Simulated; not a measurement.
# MnPt3: how settings move the results, part 3 of 4

The task, for MnPt3: sweep the length of the Broyden history.

DFT PBE, scalar-relativistic, plane waves, PAW. Earlier steps stand in the parts before.

### Step 5. Length of the Broyden history: 8

input.yaml

```yaml
crystal:
  lattice:
    - [3.897, 0.0, 0.0]
    - [0.0, 3.897, 0.0]
    - [0.0, 0.0, 3.897]
  atoms:
    - { symbol: Mn, position: [0.0, 0.0, 0.0], spin: 4.13 }
    - { symbol: Pt, position: [0.0, 0.5, 0.5], spin: 0.17 }
    - { symbol: Pt, position: [0.5, 0.0, 0.5], spin: 0.17 }
    - { symbol: Pt, position: [0.5, 0.5, 0.0], spin: 0.17 }
basis:
  ecutwfc: 420
kpoints:
  mp_grid: { grid: [12, 12, 12] }
hamiltonian:
  xc: pbe
scf:
  occupations: { method: gaussian, width: 0.1 }
  mixing: { ndim: 8, algorithm: broyden }
  max_iter: 120
  lower_state_search: "off"
  initial_density: { chi_scale: 0, normalization: atom }
output:
  forces: true
  stress: true
  eigenvalues: true
  populations: true
magnetization:
  spin_polarized: true
```

On the command line:

```sh
dft run input.yaml --threads 1 --pin off --max-ram 2560MiB --backend cpu --events-out ev --progress --plain --runs-dir out
```

The log of the run:

```text
Warning: RAYON_NUM_THREADS=1 ignored (pool sized by the plan → 1); use --threads N
Engine: dft, aarch64-unknown-linux-gnu
Pseudopotentials: kind: paw
Pseudopotential: Mn, paw, valence charge 15, recommended cutoff 420 eV (normal), Mn.paw
Pseudopotential: Pt, paw, valence charge 18, recommended cutoff 420 eV (normal), Pt.paw
Functional definition: PBE
  parameter kappa = 0.804
  parameter beta = 0.06672455060314922
  exchange = pbe_x(kappa = kappa, mu = beta*pi^2/3)
  correlation = pbe_c(beta = beta)
Crystal: 4 atoms, lattice volume = 59.182 Å³
Basis set: ecut = 420 eV, 1189 PW (Γ), exchange–correlation on 54×54×54 points (8 copies of the dense FFT grid, shifted against one another)
Bands: 45, of which v1, the nominal top of the filled ones, is band 35 counted from 1 (34 counted from 0)
Symmetry: 48 space group operations
Space group: Pm-3m (ITA 221), of the structure as read, at distance tolerance 3.9e-5 Å
Magnetic group: BNS 221.92 (UNI 1594), of the structure as read, at distance tolerance 3.9e-5 Å
k-points: 84 of 1728
Non-local potential: Mn, projectors of the file, l = 0: 3, l = 1: 2, l = 2: 3, l = 3: 1
Non-local potential: Pt, projectors of the file, l = 0: 3, l = 1: 2, l = 2: 2, l = 3: 1
PAW form: soft (Blöchl's): semilocal exchange-correlation on the pseudo side does not see the compensation charge
PAW one-centre angular grid: Mn, 590 points (default); XC on 64 Gauss nodes
PAW one-centre angular grid: Pt, 590 points (default); XC on 64 Gauss nodes
Initial density: superposition of atomic densities (neutral atoms: chi_scale 0, normalization atom)
Starting moments: Σ|m| = 4.64 μB on 4 of 4 sites
Initial wavefunctions: pseudopotential atomic-orbital guess
Functional: x = pbe(κ = 0.804, μ = 0.2195149727645171), c = pbe(β = 0.06672455060314922)
SCF iter   1: F=—  HF=-41472.295038 eV  |F-HF|=—  |Δ(HF+E_count)|=         —  Δρ=1.61e-1 (↑7.01e-2 ↓1.61e-1)  dr2=4.18e1  dr2_m=1.81e0  M=3.458 μB ∫|m|=3.502 μB  β_m=0.30  ethr=3.10e-3  ⟨swp⟩=5.4  Hψ=24245  notcnv=0  defer=113
preconditioner: auto → Kerker (q_TF=auto, 2.799 Å⁻¹)  [metal: Δε(μ)=0.008 eV  Ē_g=9.016 eV  σ=0.100 eV  W_gap=0.04  n_scr=26 (ndim 8)  ℏωp=29.4 eV  f_vac=0.000  D(μ)=4.14/eV (n_scr^D=32)]
spin=Collinear: Kerker preconditioning applied to the charge; magnetization (m = ρ↑ − ρ↓) channel mixes plain (no charge-response kernel on spin).
SCF iter   2: F=—  HF=-41470.290128 eV  |F-HF|=—  |Δ(HF+E_count)|=    2.00e0  Δρ=9.89e-2 (↑9.89e-2 ↓4.57e-2)  dr2=1.03e1  dr2_m=5.22e-1  M=3.469 μB ∫|m|=3.576 μB  β_m=0.30  ethr=3.10e-3  ⟨swp⟩=3.1  Hψ=14773  notcnv=0  defer=555  κ⁻¹=1.0e0(r=1)
SCF iter   3: F=—  HF=-41469.415388 eV  |F-HF|=—  |Δ(HF+E_count)|=   8.75e-1  Δρ=2.85e-2 (↑2.31e-2 ↓2.85e-2)  dr2=1.29e0  dr2_m=8.46e-2  M=4.154 μB ∫|m|=4.256 μB  β_m=0.30  ethr=3.10e-3  ⟨swp⟩=2.5  Hψ=13300  notcnv=0  defer=612  κ⁻¹=4.6e-3(r=2)
SCF iter   4: F=—  HF=-41469.172363 eV  |F-HF|=—  |Δ(HF+E_count)|=   2.43e-1  Δρ=1.87e-2 (↑1.87e-2 ↓1.48e-2)  dr2=5.96e-2  dr2_m=1.28e-1  M=4.190 μB ∫|m|=4.328 μB  β_m=0.30  ethr=1.87e-3  ⟨swp⟩=2.1  Hψ=11794  notcnv=0  defer=612  κ⁻¹=1.1e-4(r=3)
SCF iter   5: F=—  HF=-41469.209422 eV  |F-HF|=—  |Δ(HF+E_count)|=   3.71e-2  Δρ=1.40e-2 (↑9.83e-3 ↓1.40e-2)  dr2=2.69e-2  dr2_m=6.87e-2  M=4.181 μB ∫|m|=4.340 μB  β_m=0.30  ethr=8.63e-5  ⟨swp⟩=2.0  Hψ=10572  notcnv=0  defer=631  κ⁻¹=3.2e-5(r=4)
SCF iter   6: F=—  HF=-41469.231711 eV  |F-HF|=—  |Δ(HF+E_count)|=   2.23e-2  Δρ=1.05e-2 (↑7.21e-3 ↓1.05e-2)  dr2=1.04e-2  dr2_m=4.20e-2  M=4.187 μB ∫|m|=4.362 μB  β_m=0.30  ethr=3.90e-5  ⟨swp⟩=2.5  Hψ=12093  notcnv=0  defer=631  κ⁻¹=9.5e-7(r=5)
SCF iter   7: F=—  HF=-41469.241781 eV  |F-HF|=—  |Δ(HF+E_count)|=   1.01e-2  Δρ=7.26e-3 (↑7.12e-3 ↓7.26e-3)  dr2=4.08e-4  dr2_m=2.79e-2  M=4.199 μB ∫|m|=4.389 μB  β_m=0.30  ethr=1.51e-5  ⟨swp⟩=2.0  Hψ=9851  notcnv=0  defer=631  κ⁻¹=1.3e-7(r=6)
SCF iter   8: F=—  HF=-41469.248711 eV  |F-HF|=—  |Δ(HF+E_count)|=   6.93e-3  Δρ=5.94e-3 (↑4.94e-3 ↓5.94e-3)  dr2=7.64e-4  dr2_m=1.60e-2  M=4.203 μB ∫|m|=4.402 μB  β_m=1.20  ethr=5.91e-7  ⟨swp⟩=2.0  Hψ=12748  notcnv=0  defer=631
Mixer restart at iter 8: flushing history
spin-set hold released at iteration 8 (site moments contracting): the magnetisation degrees of freedom join the quasi-Newton model from the next iteration; the mixer history was flushed
SCF iter   9: F=—  HF=-41469.248535 eV  |F-HF|=—  |Δ(HF+E_count)|=   1.75e-4  Δρ=3.37e-4 (↑3.30e-4 ↓3.37e-4)  dr2=3.15e-4  dr2_m=1.34e-5  M=4.210 μB ∫|m|=4.440 μB  β_m=1.20  ethr=5.91e-7  ⟨swp⟩=2.3  Hψ=12874  notcnv=0  defer=631  κ⁻¹=1.0e0(r=1)
SCF iter  10: F=—  HF=-41469.253054 eV  |F-HF|=—  |Δ(HF+E_count)|=   4.52e-3  Δρ=5.10e-4 (↑5.10e-4 ↓2.52e-4)  dr2=9.11e-5  dr2_m=4.40e-5  M=4.213 μB ∫|m|=4.446 μB  β_m=1.20  ethr=4.57e-7  ⟨swp⟩=2.0  Hψ=9978  notcnv=0  defer=631  κ⁻¹=1.8e-2(r=2)
SCF iter  11: F=—  HF=-41469.254898 eV  |F-HF|=—  |Δ(HF+E_count)|=   1.84e-3  Δρ=3.40e-4 (↑3.40e-4 ↓1.95e-4)  dr2=6.72e-5  dr2_m=1.11e-5  M=4.214 μB ∫|m|=4.449 μB  β_m=1.20  ethr=1.32e-7  ⟨swp⟩=2.0  Hψ=11948  notcnv=0  defer=631  κ⁻¹=2.8e-4(r=3)
SCF iter  12: F=—  HF=-41469.257536 eV  |F-HF|=—  |Δ(HF+E_count)|=   2.64e-3  Δρ=1.06e-4 (↑8.62e-5 ↓1.06e-4)  dr2=2.83e-5  dr2_m=8.65e-7  M=4.218 μB ∫|m|=4.456 μB  β_m=1.20  ethr=9.73e-8  ⟨swp⟩=2.0  Hψ=12173  notcnv=0  defer=631  κ⁻¹=1.0e-4(r=4)
SCF iter  13: F=—  HF=-41469.257189 eV  |F-HF|=—  |Δ(HF+E_count)|=   3.48e-4  Δρ=1.06e-4 (↑1.06e-4 ↓7.89e-5)  dr2=9.97e-6  dr2_m=3.02e-6  M=4.219 μB ∫|m|=4.459 μB  β_m=1.20  ethr=4.09e-8  ⟨swp⟩=2.0  Hψ=12195  notcnv=0  defer=631  κ⁻¹=8.5e-5(r=5)
SCF iter  14: F=—  HF=-41469.257443 eV  |F-HF|=—  |Δ(HF+E_count)|=   2.55e-4  Δρ=4.90e-5 (↑4.90e-5 ↓2.91e-5)  dr2=1.16e-6  dr2_m=4.80e-7  M=4.218 μB ∫|m|=4.457 μB  β_m=1.20  ethr=1.45e-8  ⟨swp⟩=2.0  Hψ=11968  notcnv=0  defer=631  κ⁻¹=9.1e-6(r=6)
SCF iter  15: F=—  HF=-41469.257532 eV  |F-HF|=—  |Δ(HF+E_count)|=   8.92e-5  Δρ=2.99e-5 (↑2.99e-5 ↓1.54e-5)  dr2=4.07e-7  dr2_m=1.68e-7  M=4.218 μB ∫|m|=4.456 μB  β_m=1.20  ethr=1.68e-9  ⟨swp⟩=2.0  Hψ=12175  notcnv=0  defer=631  κ⁻¹=3.0e-6(r=7)
SCF iter  16: F=—  HF=-41469.257548 eV  |F-HF|=—  |Δ(HF+E_count)|=   1.59e-5  Δρ=6.40e-6 (↑6.40e-6 ↓5.67e-6)  dr2=6.18e-8  dr2_m=2.25e-9  M=4.217 μB ∫|m|=4.456 μB  β_m=1.20  ethr=1.45e-10  ⟨swp⟩=8.3  Hψ=36048  notcnv=0  κ⁻¹=2.1e-6(r=8)
SCF iter  17: F=—  HF=-41469.257548 eV  |F-HF|=—  |Δ(HF+E_count)|=   3.65e-7  Δρ=5.45e-6 (↑5.45e-6 ↓2.06e-6)  dr2=1.68e-8  dr2_m=3.67e-9  M=4.217 μB ∫|m|=4.456 μB  β_m=1.20  ethr=8.95e-11  ⟨swp⟩=4.1  Hψ=22854  notcnv=0  κ⁻¹=1.4e-5(r=8)
SCF iter  18: F=—  HF=-41469.257548 eV  |F-HF|=—  |Δ(HF+E_count)|=   4.49e-8  Δρ=3.88e-6 (↑3.88e-6 ↓1.55e-6)  dr2=7.15e-9  dr2_m=2.04e-9  M=4.217 μB ∫|m|=4.456 μB  β_m=1.20  ethr=2.44e-11  ⟨swp⟩=2.4  Hψ=14536  notcnv=0  κ⁻¹=7.2e-6(r=8)
SCF iter  19: F=-41469.257548 eV  HF=-41469.257548 eV  |F-HF|=7.49e-8  |Δ(HF+E_count)|=   2.91e-7  Δρ=1.83e-6 (↑1.83e-6 ↓6.92e-7)  dr2=1.53e-9  dr2_m=5.27e-10  M=4.217 μB ∫|m|=4.456 μB  ethr=1.04e-11  ⟨swp⟩=3.1  Hψ=19228  notcnv=0
SCF 1 converged in 19 iterations: F = -41469.257548 eV  dr2 = 1.53e-9
this state was not tested for a lower state beside it, because the mixer in use, unlike msr1, does not test its closes by its own steps (another_mixer; see scf.mixing.algorithm and scf.lower_state_search)
SCF converged after 19 iterations
Magnetization: 4.2173 μB (36.6087 up, 32.3913 down)
Absolute magnetization: 4.4581 μB (∫|ρ↑−ρ↓|, with the PAW one-centre terms)
Spin contamination: 0.2172 ħ² per cell (⟨S²⟩ above its minimum at these occupations)
Per-site moments (μB) at R_I (Å): [(3.7561852657338832, 1.1366829895921402), (0.15196409185744206, 1.1366829895921402), (0.15196409185744258, 1.1366829895921402), (0.1519640918574426, 1.1366829895921402)]
Free energy (F): -41469.257548 eV
Harris-Foulkes:  -41469.257548 eV  (|F-HF|=7.49e-8)
Internal energy: -41469.242190 eV  (E = F + TS)
E sigma→0 (E₀):  -41469.249869 eV
Entropy (-TS):   -0.015359 eV (-3.840 meV/atom)
Fermi energy:    21.515543 eV
--- Per-component energies (eV) ---
  E_band       = -625.367796
  E_kinetic    = 2216.275695
  E_local      = -6247.934234  (includes V_loc(G=0)·N_el)
  E_nonlocal   = 845.110745
  E_hartree    = 2392.726526
  E_xc         = -899.737987
  E_vxc        = -1054.967571  (∫ρ·V_xc dr)
  E_paw        = -29665.351668  (= ΣΔE_a)
  E_vpaw       = -1169.305193  (= ΣTr[D̂ρ^β])
  E_aug_tail   = 0.000549  (compensation charges beyond the density's cutoff)
  E_ewald      = -10110.331814
  E_smearing   = -0.015359  (= −TS)
  E_closure    = 0.000000  (closes the sum)
  Σ components = -41469.257548   (vs F -41469.257548, Δ=0.00e0)
--- Forces (eV/Å), atoms counted from 1 ---
  atom   1  Mn     0.00000000     0.00000000     0.00000000
  atom   2  Pt     0.00000000    -0.00000000     0.00000000
  atom   3  Pt     0.00000000    -0.00000000     0.00000000
  atom   4  Pt     0.00000000    -0.00000000    -0.00000000
  max |Σ_I F_I| component: 9.15e-29 eV/Å
--- Stress (GPa, compression-positive) ---
        5.262417       0.000000      -0.000000
        0.000000       5.262417       0.000000
       -0.000000       0.000000       5.262417
  P = ⅓ Tr σ = 5.2624 GPa (52.624 kbar)
--- Band table (eV; the first three rows and the last of 168) ---
  k-point 0 ↑: bands = ["-76.9924", "-76.9559", "-76.9559", "-59.4853", "-31.3972", "-31.3972", "-31.3972", "-31.1567", "-31.1567", "-31.1567", "-31.0557", "-31.0557", "-31.0557", "-28.2225", "-28.2225", "-28.2225", "11.7391", "14.5173", "15.1332", "15.1332", "15.3372", "15.3372", "15.3372", "18.1633", "18.1633", "18.1633", "19.9055", "19.9055", "21.1205", "21.1205", "21.3266", "21.3266", "21.3266", "21.6143", "22.0845", "22.0845", "22.0845", "23.2885", "23.2885", "23.2885", "29.9351", "29.9351", "31.6789", "32.5551", "32.5551"]
  k-point 1 ↑: bands = ["-76.9919", "-76.9565", "-76.9559", "-59.4853", "-31.3939", "-31.3939", "-31.3917", "-31.1576", "-31.1576", "-31.1569", "-31.0616", "-31.0580", "-31.0580", "-28.2230", "-28.2227", "-28.2227", "11.8298", "14.5762", "15.1611", "15.2053", "15.3705", "15.3906", "15.3906", "18.1110", "18.2001", "18.2001", "19.8524", "19.9246", "21.0342", "21.0497", "21.0497", "21.0868", "21.3256", "21.5342", "21.7301", "21.7301", "22.0847", "22.8442", "23.8734", "23.8734", "29.8812", "30.1212", "31.7960", "32.6108", "32.6108"]
  k-point 2 ↑: bands = ["-76.9903", "-76.9581", "-76.9559", "-59.4853", "-31.3846", "-31.3846", "-31.3753", "-31.1605", "-31.1605", "-31.1575", "-31.0790", "-31.0644", "-31.0644", "-28.2244", "-28.2232", "-28.2232", "12.0976", "14.7440", "15.2364", "15.4150", "15.4679", "15.5501", "15.5501", "17.9617", "18.3083", "18.3083", "19.6973", "19.9805", "20.3292", "20.3292", "20.7911", "20.9654", "21.3226", "21.3226", "21.3230", "21.3245", "21.8184", "22.0853", "24.8857", "24.8857", "29.7317", "30.0357", "32.5259", "32.5259", "32.7764"]
  k-point 83 ↓: bands = ["-76.8632", "-76.8632", "-76.8632", "-55.3850", "-31.4136", "-31.2027", "-31.2027", "-31.2027", "-30.9792", "-30.9792", "-30.9085", "-30.9085", "-30.9085", "-24.2074", "-24.2074", "-24.2074", "14.8561", "14.8561", "14.8561", "15.0222", "17.7392", "17.7392", "17.7392", "18.7383", "18.7383", "18.7383", "19.5032", "19.5032", "21.1234", "21.1807", "21.1807", "21.1807", "21.7735", "21.7735", "21.7735", "23.4778", "23.4778", "23.4778", "23.8848", "23.8848", "27.4915", "27.4915", "27.4915", "29.8991", "36.3044"]
--- Löwdin populations: 4 sites ---
  site symbol       q [e]    m [muB]
     0     Mn     14.4647     3.8553
     1     Pt     17.9588     0.1430
     2     Pt     17.9588     0.1430
     3     Pt     17.9588     0.1430
  spilling = 0.009548 (of n_electrons = 69.000000)
```

Run time: 52 s. Hardware: 1 thread of Arm Neoverse V1, shared host; peak memory 0.54 GiB.

Result: -10367.3125 eV/atom at zero smearing, pressure 5.26 GPa and no gap on the mesh. Site moments in spheres: Mn +3.76, Pt +0.15 (×3) μB; cell moment 4.22 μB. The log warns that the state wasn't tested for a lower one.

[end of part 3 of 4]
